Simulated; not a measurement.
# PIr2: energy and pressure over a range of volumes

Aim: scale the cell of PIr2 up and down at fixed shape and fractional positions, and get the equilibrium volume and bulk modulus with LAPW, PAW and all-electron datasets made for the crystal.

Method: DFT LDA, scalar-relativistic.

### Step 1. Starting point

The structure is cubic, space group Fm-3m (No. 225). Conventional cell: a = 5.535 Å, b = 5.535 Å, c = 5.535 Å, α = 90.00°, β = 90.00°, γ = 90.00°. Around P (site symmetry m-3m) lie 8 Ir at 2.40 Å. Around Ir (site symmetry -43m) lie 4 P at 2.40 Å.

Structure file:

```xyz
3
Lattice="0.0000 2.7675 2.7675 2.7675 0.0000 2.7675 2.7675 2.7675 0.0000" Properties=species:S:1:pos:R:3 pbc="T T T"
P     0.0000    0.0000    0.0000
Ir    1.3837    1.3837    1.3837
Ir    4.1512    4.1512    4.1512
```

Atoms are numbered in the order of the input: P1, Ir2, Ir3.

### Step 2. Volume × 0.96, LAPW

File input.yaml:

```yaml
crystal:
  lattice:
    - [0.0, 2.7300967663, 2.7300967663]
    - [2.7300967663, 0.0, 2.7300967663]
    - [2.7300967663, 2.7300967663, 0.0]
  atoms:
    - { symbol: P, position: [0.0, 0.0, 0.0] }
    - { symbol: Ir, position: [0.25, 0.25, 0.25] }
    - { symbol: Ir, position: [0.75, 0.75, 0.75] }
kpoints:
  mp_grid: { grid: [11, 11, 11] }
  band_path:
    path:
      - [0.0, 0.0, 0.0]
      - [0.5, 0.0, 0.5]
      - [0.625, 0.25, 0.625]
      - [0.375, 0.375, 0.75]
      - [0.0, 0.0, 0.0]
      - [0.5, 0.5, 0.5]
      - [0.5, 0.25, 0.75]
      - [0.5, 0.0, 0.5]
    npoints: 5
scf:
  occupations: { method: fermi_dirac, width: 0.05 }
hamiltonian:
  xc: lda
  pseudopotentials: { kind: all_electron, lapw: { basis_error: 0.001 } }
output:
  forces: true
  stress: true
  eigenvalues: true
```

Run with:

```
dft run input.yaml --threads 1 --pin off --max-ram 4096MiB --backend cpu --events-out ev --progress --plain --runs-dir out
```

Standard output, cut to the lines that bear on the results:

```text
LAPW: plane waves up to 8.853 Å⁻¹, error target 1.0e-3 eV per atom; small_component_spin mean_spin; P in spheres of 1.037 Å, 13 of its electrons in bands, Dirac shells []; Ir in spheres of 1.328 Å, 41 of its electrons in bands, Dirac shells []
[...]
Pseudopotentials: kind: all_electron
Pseudopotential: P, LAPW, valence charge 13, Koelling and Harmon's equation, gaussian nucleus
Pseudopotential: Ir, LAPW, valence charge 41, Koelling and Harmon's equation, gaussian nucleus
Functional definition: SPW92
[...]
Crystal: 3 atoms, lattice volume = 40.697 Å³
Basis set: ecut = 298.58314630983 eV, 531 PW (Γ), exchange–correlation at level 2
Bands: 57, of which v1, the nominal top of the filled ones, is band 48 counted from 1 (47 counted from 0)
Symmetry: 48 space group operations
Space group: Fm-3m (ITA 225), of the structure as read, at distance tolerance 3.4e-5 Å
k-points: 56 of 1331
[...]
SCF iter   1: F=—  HF=-978789.334400 eV  |F-HF|=—  |Δ(HF+E_count)|=         —  Δρ=2.99e-2  dr2=2.82e-1  ethr=2.96e-4  ⟨swp⟩=2.7  Hψ=20080  notcnv=0
[...]
the basis was enlarged: its passes take 758.7 KiB over the memory plan, 1 of 1 planned eigensolver slots
[...]
SCF iter  10: F=-978789.133720 eV  HF=-978789.133720 eV  |F-HF|=1.02e-8  |Δ(HF+E_count)|=   1.63e-9  Δρ=9.53e-6  dr2=2.92e-8  ethr=1.78e-10  ⟨swp⟩=2.2  Hψ=9170  notcnv=0
[...]
NSCF: frozen V_eff on 36 k-points
SCF converged after 10 iterations
Free energy (F): -978789.133720 eV
[...]
E sigma→0 (E₀):  -978789.130953 eV
Entropy (-TS):   -0.005535 eV (-1.845 meV/atom)
Fermi energy:    26.342828 eV
[...]
--- Forces (eV/Å), atoms counted from 1 ---
  atom   1  P     -0.00000000    -0.00000000     0.00000000
  atom   2  Ir     0.00000000    -0.00000000     0.00000000
  atom   3  Ir     0.00000000    -0.00000000     0.00000000
[...]
--- Stress (GPa, compression-positive) ---
        8.464018       0.000000       0.000000
        0.000000       8.464018      -0.000000
        0.000000      -0.000000       8.464018
  P = ⅓ Tr σ = 8.4640 GPa (84.640 kbar)
--- Band table (eV; the first three rows and the last of 56) ---
[...]
```

Wall time 29 s (1 thread of Intel Xeon 6975P-C (Granite Rapids), shared host); peak memory 0.55 GiB.

Read from it: pressure 8.46 GPa; no gap.

### Step 3. Volume × 0.96, PAW

File input.yaml:

```yaml
crystal:
  lattice:
    - [0.0, 2.7300967663, 2.7300967663]
    - [2.7300967663, 0.0, 2.7300967663]
    - [2.7300967663, 2.7300967663, 0.0]
  atoms:
    - { symbol: P, position: [0.0, 0.0, 0.0] }
    - { symbol: Ir, position: [0.25, 0.25, 0.25] }
    - { symbol: Ir, position: [0.75, 0.75, 0.75] }
kpoints:
  mp_grid: { grid: [11, 11, 11] }
scf:
  occupations: { method: fermi_dirac, width: 0.05 }
hamiltonian:
  xc: lda
  pseudopotentials: { kind: paw }
output:
  forces: true
  stress: true
  eigenvalues: true
  efg: { contact_densities: true }
```

Run with:

```
dft run input.yaml --threads 1 --pin off --max-ram 4096MiB --backend cpu --events-out ev --progress --plain --runs-dir out
```

Standard output, cut to the lines that bear on the results:

```text
Ir: output.efg is read without spin–orbit coupling, which moves field gradients at and beside such atoms by some per cent and up to a factor of two; PAW files take it under magnetization.noncollinear and magnetization.spin_orbit
[...]
Pseudopotentials: kind: paw
Pseudopotential: P, paw, valence charge 5, recommended cutoff 420 eV (normal)
Pseudopotential: Ir, paw, valence charge 17, recommended cutoff 420 eV (normal)
[... 1 set-up line as earlier in the session ...]
[...]
Crystal: 3 atoms, lattice volume = 40.697 Å³
Basis set: ecut = 420 eV, 821 PW (Γ)
Bands: 24, of which v1, the nominal top of the filled ones, is band 20 counted from 1 (19 counted from 0)
[... 2 set-up lines as earlier in the session ...]
k-points: 56 of 1331
[...]
  atom   2  Ir    -0.00000000     0.00000000    -0.00000000
  atom   3  Ir    -0.00000000    -0.00000000    -0.00000000
[...]
--- Stress (GPa, compression-positive) ---
        8.397689       0.000000       0.000000
       -0.000000       8.397689       0.000000
        0.000000      -0.000000       8.397689
  P = ⅓ Tr σ = 8.3977 GPa (83.977 kbar)
--- PAW observables at the nuclei: V_zz in 10²¹ V/m², potentials from the cell's mean, atoms counted from 1 ---
  atom   1  P  V_zz =    +0.000000   η = 0.0000   by run symmetry: forbidden
            electrostatic potential = -1509.824372 V   contact ρ = 15873.232905 e/Å³
  atom   2  Ir V_zz =    +0.000000   η = 0.0000   by run symmetry: forbidden
            electrostatic potential = -15793.812517 V   contact ρ = 11123691.886287 e/Å³
  atom   3  Ir V_zz =    +0.000000   η = 0.0000   by run symmetry: forbidden
            electrostatic potential = -15793.812517 V   contact ρ = 11123691.886287 e/Å³
--- Band table (eV; the first three rows and the last of 56) ---
[... band rows left out ...]
[...]
```

Wall time 2.5 s (1 thread of Intel Xeon 6975P-C (Granite Rapids), shared host); peak memory 0.45 GiB.

Read from it: pressure 8.40 GPa; no gap.

### Step 4. Volume × 0.96, crystal datasets

Changes to input.yaml since step 3:

```diff
@@ -15,3 +15,3 @@
   xc: lda
-  pseudopotentials: { kind: paw }
+  pseudopotentials: { kind: all_electron, datasets: crystal }
 output:
```

Run with:

```
dft run input.yaml --threads 1 --pin off --max-ram 4096MiB --backend cpu --events-out ev --progress --plain --runs-dir out
```

Standard output, cut to the lines that bear on the results:

```text
[...]
band count auto-derived: 25 (N_el = 39.0; filled up to band 20; 24 by the electrons, moments and atoms)
Ir: output.efg is read without spin–orbit coupling, which moves field gradients at and beside such atoms by some per cent and up to a factor of two; PAW files take it under magnetization.noncollinear and magnetization.spin_orbit
[...]
[... 1 set-up line as earlier in the session ...]
Pseudopotential: P, paw, valence charge 13, recommended cutoff 300 eV (normal), Koelling and Harmon's equation, gaussian nucleus
Pseudopotential: Ir, paw, valence charge 17, recommended cutoff 300 eV (normal), Koelling and Harmon's equation, gaussian nucleus
[... 1 set-up line as earlier in the session ...]
[...]
Crystal: 3 atoms, lattice volume = 40.697 Å³
Basis set: ecut = 300 eV, 531 PW (Γ)
Bands: 25, of which v1, the nominal top of the filled ones, is band 20 counted from 1 (19 counted from 0)
[... 1 set-up line as earlier in the session ...]
[...]
  atom   3  Ir     0.00000000     0.00000000    -0.00000000
[...]
--- Stress (GPa, compression-positive) ---
        8.460914      -0.000000       0.000000
        0.000000       8.460914       0.000000
        0.000000       0.000000       8.460914
  P = ⅓ Tr σ = 8.4609 GPa (84.609 kbar)
  It holds what live shells' own plane waves past their cutoff add
--- PAW observables at the nuclei: V_zz in 10²¹ V/m², potentials from the cell's mean, atoms counted from 1 ---
  atom   1  P  V_zz =    +0.000000   η = 0.0000   by run symmetry: forbidden
            electrostatic potential = -1506.849549 V   contact ρ = 15885.929844 e/Å³
  atom   2  Ir V_zz =    +0.000000   η = 0.0000   by run symmetry: forbidden
            electrostatic potential = -15787.242300 V   contact ρ = 11117115.714952 e/Å³
  atom   3  Ir V_zz =    +0.000000   η = 0.0000   by run symmetry: forbidden
            electrostatic potential = -15787.242300 V   contact ρ = 11117115.714952 e/Å³
--- Band table (eV; the first three rows and the last of 56) ---
[... band rows left out ...]
[...]
```

Run time: 10 s. Hardware: 1 thread of Intel Xeon 6975P-C (Granite Rapids), shared host; peak memory 0.69 GiB.

This run gives: pressure 8.46 GPa; no gap.

### Step 5. Volume × 0.99, LAPW

File input.yaml:

```yaml
crystal:
  lattice:
    - [0.0, 2.758244078, 2.758244078]
    - [2.758244078, 0.0, 2.758244078]
    - [2.758244078, 2.758244078, 0.0]
  atoms:
    - { symbol: P, position: [0.0, 0.0, 0.0] }
    - { symbol: Ir, position: [0.25, 0.25, 0.25] }
    - { symbol: Ir, position: [0.75, 0.75, 0.75] }
kpoints:
  mp_grid: { grid: [11, 11, 11] }
  band_path:
    path:
      - [0.0, 0.0, 0.0]
      - [0.5, 0.0, 0.5]
      - [0.625, 0.25, 0.625]
      - [0.375, 0.375, 0.75]
      - [0.0, 0.0, 0.0]
      - [0.5, 0.5, 0.5]
      - [0.5, 0.25, 0.75]
      - [0.5, 0.0, 0.5]
    npoints: 5
scf:
  occupations: { method: fermi_dirac, width: 0.05 }
hamiltonian:
  xc: lda
  pseudopotentials: { kind: all_electron, lapw: { basis_error: 0.001 } }
output:
  forces: true
  stress: true
  eigenvalues: true
```

Run with:

```
dft run input.yaml --threads 1 --pin off --max-ram 4096MiB --backend cpu --events-out ev --progress --plain --runs-dir out
```

Standard output, cut to the lines that bear on the results:

```text
LAPW: plane waves up to 8.732 Å⁻¹, error target 1.0e-3 eV per atom; small_component_spin mean_spin; P in spheres of 1.046 Å, 13 of its electrons in bands, Dirac shells []; Ir in spheres of 1.343 Å, 41 of its electrons in bands, Dirac shells []
[...]
[... 4 set-up lines as earlier in the session ...]
[...]
Crystal: 3 atoms, lattice volume = 41.969 Å³
Basis set: ecut = 290.5011479304679 eV, 459 PW (Γ), exchange–correlation at level 2
Bands: 57, of which v1, the nominal top of the filled ones, is band 48 counted from 1 (47 counted from 0)
[... 1 set-up line as earlier in the session ...]
Space group: Fm-3m (ITA 225), of the structure as read, at distance tolerance 3.5e-5 Å
k-points: 56 of 1331
[...]
the basis was enlarged: its passes take 758.7 KiB over the memory plan, 1 of 1 planned eigensolver slots
[...]
SCF iter  10: F=-978789.159034 eV  HF=-978789.159034 eV  |F-HF|=8.03e-9  |Δ(HF+E_count)|=   3.14e-9  Δρ=9.07e-6  dr2=2.57e-8  ethr=1.76e-10  ⟨swp⟩=2.3  Hψ=9176  notcnv=0
[...]
NSCF: frozen V_eff on 36 k-points
SCF converged after 10 iterations
Free energy (F): -978789.159034 eV
[...]
E sigma→0 (E₀):  -978789.156207 eV
Entropy (-TS):   -0.005655 eV (-1.885 meV/atom)
Fermi energy:    25.369735 eV
[...]
--- Forces (eV/Å), atoms counted from 1 ---
  atom   1  P     -0.00000000    -0.00000000    -0.00000000
  atom   2  Ir     0.00000000    -0.00000000     0.00000000
  atom   3  Ir     0.00000000     0.00000000    -0.00000000
[...]
--- Stress (GPa, compression-positive) ---
       -1.768555      -0.000000       0.000000
       -0.000000      -1.768555       0.000000
        0.000000       0.000000      -1.768555
  P = ⅓ Tr σ = -1.7686 GPa (-17.686 kbar)
--- Band table (eV; the first three rows and the last of 56) ---
[...]
```

It took 29 s on 1 thread of Intel Xeon 6975P-C (Granite Rapids), shared host; peak memory 0.57 GiB.

In short: pressure -1.77 GPa; no gap.

### Step 6. Volume × 0.99, PAW

File input.yaml:

```yaml
crystal:
  lattice:
    - [0.0, 2.758244078, 2.758244078]
    - [2.758244078, 0.0, 2.758244078]
    - [2.758244078, 2.758244078, 0.0]
  atoms:
    - { symbol: P, position: [0.0, 0.0, 0.0] }
    - { symbol: Ir, position: [0.25, 0.25, 0.25] }
    - { symbol: Ir, position: [0.75, 0.75, 0.75] }
kpoints:
  mp_grid: { grid: [11, 11, 11] }
scf:
  occupations: { method: fermi_dirac, width: 0.05 }
hamiltonian:
  xc: lda
  pseudopotentials: { kind: paw }
output:
  forces: true
  stress: true
  eigenvalues: true
  efg: { contact_densities: true }
```

Run with:

```
dft run input.yaml --threads 1 --pin off --max-ram 4096MiB --backend cpu --events-out ev --progress --plain --runs-dir out
```

Standard output, cut to the lines that bear on the results:

```text
Ir: output.efg is read without spin–orbit coupling, which moves field gradients at and beside such atoms by some per cent and up to a factor of two; PAW files take it under magnetization.noncollinear and magnetization.spin_orbit
[...]
[... 4 set-up lines as earlier in the session ...]
[...]
Crystal: 3 atoms, lattice volume = 41.969 Å³
Basis set: ecut = 420 eV, 869 PW (Γ)
Bands: 24, of which v1, the nominal top of the filled ones, is band 20 counted from 1 (19 counted from 0)
[... 2 set-up lines as earlier in the session ...]
k-points: 56 of 1331
[...]
  atom   2  Ir    -0.00000000     0.00000000    -0.00000000
  atom   3  Ir     0.00000000    -0.00000000     0.00000000
[...]
--- Stress (GPa, compression-positive) ---
       -1.835436       0.000000       0.000000
        0.000000      -1.835436      -0.000000
        0.000000       0.000000      -1.835436
  P = ⅓ Tr σ = -1.8354 GPa (-18.354 kbar)
--- PAW observables at the nuclei: V_zz in 10²¹ V/m², potentials from the cell's mean, atoms counted from 1 ---
  atom   1  P  V_zz =    +0.000000   η = 0.0000   by run symmetry: forbidden
            electrostatic potential = -1508.778259 V   contact ρ = 15873.638256 e/Å³
  atom   2  Ir V_zz =    +0.000000   η = 0.0000   by run symmetry: forbidden
            electrostatic potential = -15792.831546 V   contact ρ = 11123677.354590 e/Å³
  atom   3  Ir V_zz =    +0.000000   η = 0.0000   by run symmetry: forbidden
            electrostatic potential = -15792.831546 V   contact ρ = 11123677.354590 e/Å³
--- Band table (eV; the first three rows and the last of 56) ---
[... band rows left out ...]
[...]
```

Run time: 2.7 s. Hardware: 1 thread of Intel Xeon 6975P-C (Granite Rapids), shared host; peak memory 0.45 GiB.

Result: pressure -1.84 GPa; no gap.

### Step 7. Volume × 0.99, crystal datasets

Changes to input.yaml since step 6:

```diff
@@ -15,3 +15,3 @@
   xc: lda
-  pseudopotentials: { kind: paw }
+  pseudopotentials: { kind: all_electron, datasets: crystal }
 output:
```

Run with:

```
dft run input.yaml --threads 1 --pin off --max-ram 4096MiB --backend cpu --events-out ev --progress --plain --runs-dir out
```

Standard output, cut to the lines that bear on the results:

```text
[...]
band count auto-derived: 25 (N_el = 39.0; filled up to band 20; 24 by the electrons, moments and atoms)
Ir: output.efg is read without spin–orbit coupling, which moves field gradients at and beside such atoms by some per cent and up to a factor of two; PAW files take it under magnetization.noncollinear and magnetization.spin_orbit
[...]
[... 1 set-up line as earlier in the session ...]
Pseudopotential: P, paw, valence charge 13, recommended cutoff 280 eV (normal), Koelling and Harmon's equation, gaussian nucleus
Pseudopotential: Ir, paw, valence charge 17, recommended cutoff 280 eV (normal), Koelling and Harmon's equation, gaussian nucleus
[... 1 set-up line as earlier in the session ...]
[...]
Crystal: 3 atoms, lattice volume = 41.969 Å³
Basis set: ecut = 280 eV, 459 PW (Γ)
Bands: 25, of which v1, the nominal top of the filled ones, is band 20 counted from 1 (19 counted from 0)
[... 1 set-up line as earlier in the session ...]
[...]
  atom   3  Ir    -0.00000000     0.00000000     0.00000000
[...]
--- Stress (GPa, compression-positive) ---
       -1.771357      -0.000000       0.000000
        0.000000      -1.771357      -0.000000
        0.000000       0.000000      -1.771357
  P = ⅓ Tr σ = -1.7714 GPa (-17.714 kbar)
  It holds what live shells' own plane waves past their cutoff add
--- PAW observables at the nuclei: V_zz in 10²¹ V/m², potentials from the cell's mean, atoms counted from 1 ---
  atom   1  P  V_zz =    -0.000000   η = 0.0000   by run symmetry: forbidden
            electrostatic potential = -1505.840300 V   contact ρ = 15886.332820 e/Å³
  atom   2  Ir V_zz =    -0.000000   η = 0.0000   by run symmetry: forbidden
            electrostatic potential = -15786.296282 V   contact ρ = 11117101.151239 e/Å³
  atom   3  Ir V_zz =    -0.000000   η = 0.0000   by run symmetry: forbidden
            electrostatic potential = -15786.296282 V   contact ρ = 11117101.151239 e/Å³
--- Band table (eV; the first three rows and the last of 56) ---
[... band rows left out ...]
[...]
```

It took 9.7 s on 1 thread of Intel Xeon 6975P-C (Granite Rapids), shared host; peak memory 0.68 GiB.

This run gives: pressure -1.77 GPa; no gap.

### Step 8. Volume × 1.02, LAPW

File input.yaml:

```yaml
crystal:
  lattice:
    - [0.0, 2.7858283487, 2.7858283487]
    - [2.7858283487, 0.0, 2.7858283487]
    - [2.7858283487, 2.7858283487, 0.0]
  atoms:
    - { symbol: P, position: [0.0, 0.0, 0.0] }
    - { symbol: Ir, position: [0.25, 0.25, 0.25] }
    - { symbol: Ir, position: [0.75, 0.75, 0.75] }
kpoints:
  mp_grid: { grid: [11, 11, 11] }
  band_path:
    path:
      - [0.0, 0.0, 0.0]
      - [0.5, 0.0, 0.5]
      - [0.625, 0.25, 0.625]
      - [0.375, 0.375, 0.75]
      - [0.0, 0.0, 0.0]
      - [0.5, 0.5, 0.5]
      - [0.5, 0.25, 0.75]
      - [0.5, 0.0, 0.5]
    npoints: 5
scf:
  occupations: { method: fermi_dirac, width: 0.05 }
hamiltonian:
  xc: lda
  pseudopotentials: { kind: all_electron, lapw: { basis_error: 0.001 } }
output:
  forces: true
  stress: true
  eigenvalues: true
```

Run with:

```
dft run input.yaml --threads 1 --pin off --max-ram 4096MiB --backend cpu --events-out ev --progress --plain --runs-dir out
```

Standard output, cut to the lines that bear on the results:

```text
LAPW: plane waves up to 8.617 Å⁻¹, error target 1.0e-3 eV per atom; small_component_spin mean_spin; P in spheres of 1.055 Å, 13 of its electrons in bands, Dirac shells []; Ir in spheres of 1.357 Å, 41 of its electrons in bands, Dirac shells []
[...]
[... 4 set-up lines as earlier in the session ...]
[...]
Crystal: 3 atoms, lattice volume = 43.241 Å³
Basis set: ecut = 282.87457263090164 eV, 459 PW (Γ), exchange–correlation at level 2
Bands: 57, of which v1, the nominal top of the filled ones, is band 48 counted from 1 (47 counted from 0)
[... 2 set-up lines as earlier in the session ...]
k-points: 56 of 1331
[...]
the basis was enlarged: its passes take 758.7 KiB over the memory plan, 1 of 1 planned eigensolver slots
[...]
SCF iter  10: F=-978789.109999 eV  HF=-978789.109999 eV  |F-HF|=7.33e-9  |Δ(HF+E_count)|=   4.77e-9  Δρ=8.49e-6  dr2=2.30e-8  ethr=1.88e-10  ⟨swp⟩=2.5  Hψ=9190  notcnv=0
[...]
NSCF: frozen V_eff on 36 k-points
SCF converged after 10 iterations
Free energy (F): -978789.109999 eV
[...]
E sigma→0 (E₀):  -978789.107104 eV
Entropy (-TS):   -0.005790 eV (-1.930 meV/atom)
Fermi energy:    24.453042 eV
[...]
--- Forces (eV/Å), atoms counted from 1 ---
  atom   1  P     -0.00000000     0.00000000     0.00000000
  atom   2  Ir    -0.00000000    -0.00000000     0.00000000
  atom   3  Ir    -0.00000000     0.00000000    -0.00000000
[...]
--- Stress (GPa, compression-positive) ---
      -10.319091      -0.000000      -0.000000
       -0.000000     -10.319091       0.000000
       -0.000000       0.000000     -10.319091
  P = ⅓ Tr σ = -10.3191 GPa (-103.191 kbar)
--- Band table (eV; the first three rows and the last of 56) ---
[...]
```

Wall time 28 s (1 thread of Intel Xeon 6975P-C (Granite Rapids), shared host); peak memory 0.57 GiB.

Read from it: pressure -10.32 GPa; no gap.

### Step 9. Volume × 1.02, PAW

File input.yaml:

```yaml
crystal:
  lattice:
    - [0.0, 2.7858283487, 2.7858283487]
    - [2.7858283487, 0.0, 2.7858283487]
    - [2.7858283487, 2.7858283487, 0.0]
  atoms:
    - { symbol: P, position: [0.0, 0.0, 0.0] }
    - { symbol: Ir, position: [0.25, 0.25, 0.25] }
    - { symbol: Ir, position: [0.75, 0.75, 0.75] }
kpoints:
  mp_grid: { grid: [11, 11, 11] }
scf:
  occupations: { method: fermi_dirac, width: 0.05 }
hamiltonian:
  xc: lda
  pseudopotentials: { kind: paw }
output:
  forces: true
  stress: true
  eigenvalues: true
  efg: { contact_densities: true }
```

Run with:

```
dft run input.yaml --threads 1 --pin off --max-ram 4096MiB --backend cpu --events-out ev --progress --plain --runs-dir out
```

Standard output, cut to the lines that bear on the results:

```text
Ir: output.efg is read without spin–orbit coupling, which moves field gradients at and beside such atoms by some per cent and up to a factor of two; PAW files take it under magnetization.noncollinear and magnetization.spin_orbit
[...]
[... 4 set-up lines as earlier in the session ...]
[...]
Crystal: 3 atoms, lattice volume = 43.241 Å³
Basis set: ecut = 420 eV, 869 PW (Γ)
Bands: 24, of which v1, the nominal top of the filled ones, is band 20 counted from 1 (19 counted from 0)
[... 2 set-up lines as earlier in the session ...]
k-points: 56 of 1331
[...]
  atom   2  Ir    -0.00000000    -0.00000000    -0.00000000
  atom   3  Ir     0.00000000     0.00000000     0.00000000
[...]
--- Stress (GPa, compression-positive) ---
      -10.385005      -0.000000       0.000000
       -0.000000     -10.385005       0.000000
        0.000000      -0.000000     -10.385005
  P = ⅓ Tr σ = -10.3850 GPa (-103.850 kbar)
--- PAW observables at the nuclei: V_zz in 10²¹ V/m², potentials from the cell's mean, atoms counted from 1 ---
  atom   1  P  V_zz =    -0.000000   η = 0.0000   by run symmetry: forbidden
            electrostatic potential = -1507.797393 V   contact ρ = 15874.071476 e/Å³
  atom   2  Ir V_zz =    +0.000000   η = 0.0000   by run symmetry: forbidden
            electrostatic potential = -15791.911824 V   contact ρ = 11123663.617664 e/Å³
  atom   3  Ir V_zz =    +0.000000   η = 0.0000   by run symmetry: forbidden
            electrostatic potential = -15791.911824 V   contact ρ = 11123663.617664 e/Å³
--- Band table (eV; the first three rows and the last of 56) ---
[... band rows left out ...]
[...]
```

Run time: 2.7 s. Hardware: 1 thread of Intel Xeon 6975P-C (Granite Rapids), shared host; peak memory 0.45 GiB.

This run gives: pressure -10.39 GPa; no gap.

[end of part 1 of 2]
